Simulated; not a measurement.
**TiTeSe: from a guess to a relaxed structure**

Where does this trial cell of TiTeSe go when cell and atoms are let free?

Method: DFT PBE, scalar-relativistic, plane waves, PAW.

### 1 Starting point

The structure is hexagonal, space group P-6m2 (No. 187). The conventional cell has a = 4.443 Å, b = 4.443 Å, c = 5.303 Å, α = 90.00°, β = 90.00°, γ = 120.00°. Around Ti (site symmetry -6m2) lie 3 Te at 2.57 Å and 6 Se at 3.69 Å. Te (site symmetry -6m2) is surrounded by 3 Ti at 2.57 Å. Se (site symmetry -6m2) is surrounded by 6 Ti at 3.69 Å and 6 Te at 3.69 Å.

Structure file:

```
Ti Te Se
1.0
     4.44320    0.00000    0.00000
    -2.22160    3.84792    0.00000
     0.00000    0.00000    5.30281
Ti Te Se
1 1 1
Direct
  0.66667 0.33333 0.50000
  0.33333 0.66667 0.50000
  0.00000 0.00000 0.00000
```

A structure generator made this guess: species swapped into a database cell of SrSiNi (P-6m2, No. 187), with Se on the Sr sites, Te on the Si sites and Ti on the Ni sites. Its size is a rough estimate.

### 2 A first look at the guess

Input file input.yaml:

```yaml
crystal:
  lattice:
    - [4.44319684, 0.0, 0.0]
    - [-2.22159842, 3.84792134, 0.0]
    - [0.0, 0.0, 5.30280756]
  atoms:
    - { symbol: Ti, position: [0.66666667, 0.33333333, 0.5], spin: 1.0 }
    - { symbol: Te, position: [0.33333333, 0.66666667, 0.5] }
    - { symbol: Se, position: [0.0, 0.0, 0.0] }
basis:
  ecutwfc: 420
kpoints:
  mp_grid: { grid: [6, 6, 4] }
hamiltonian:
  xc: pbe
scf:
  occupations: { method: gaussian, width: 0.1 }
  lower_state_search: "off"
output:
  forces: true
  stress: true
  eigenvalues: true
  populations: true
magnetization:
  spin_polarized: true
```

Launch:

```console
> dft run input.yaml --threads 1 --pin off --max-ram 2560MiB --backend cpu --events-out ev --progress --plain --runs-dir out
```

Output, cut to the lines that bear on the results:

```text
[...]
SCF converged after 26 iterations
Magnetization: -0.0001 μB (21.9999 up, 22.0001 down)
Absolute magnetization: 0.0005 μB (∫|ρ↑−ρ↓|, with the PAW one-centre terms)
Spin contamination: 0.0000 ħ² per cell (⟨S²⟩ above its minimum at these occupations)
Per-site moments (μB) at R_I (Å): [(-0.00022598248521889358, 1.0581783681500267), (2.539785790470594e-5, 1.0581783681500267), (0.00012169112913188721, 1.5218180009582556)]
Free energy (F): -14947.961977 eV
[...]
E sigma→0 (E₀):  -14947.956063 eV
Entropy (-TS):   -0.011828 eV (-3.943 meV/atom)
Fermi energy:    7.111414 eV
[...]
--- Forces (eV/Å), atoms counted from 1 ---
  atom   1  Ti    -0.00000000    -0.00000000     0.00000000
  atom   2  Te    -0.00000000    -0.00000000     0.00000000
  atom   3  Se     0.00000000     0.00000000     0.00000000
[...]
--- Stress (GPa, compression-positive) ---
        3.640526      -0.000000       0.000000
       -0.000000       3.640526       0.000000
        0.000000       0.000000     -10.525694
  P = ⅓ Tr σ = -1.0815 GPa (-10.815 kbar)
--- Band table (eV; the first three rows and the last of 42) ---
[... band rows left out ...]
[...]
--- Löwdin populations: 3 sites ---
  site symbol       q [e]    m [muB]
     0     Ti     11.3569    -0.0003
     1     Te     15.9528     0.0001
     2     Se     16.5324     0.0001
  spilling = 0.003589 (of n_electrons = 44.000000)
```

It took 22 s on 1 thread of Intel Xeon Platinum 8375C at 2.90GHz (Ice Lake), shared host; peak memory 0.42 GiB.

Per atom:

```
atom  Löwdin electrons
 Ti1             11.36
 Te2             15.95
 Se3             16.53
```

The Löwdin counts miss 0.16 of the 44 electrons, which the atomic orbitals do not span, so they are no charges.

The probe gives pressure -1.1 GPa, largest force 0.00 eV/Å, gap on this mesh none (metal). The relaxation goes to the converged mesh at once.

(Part 1 of 3 ends here.)
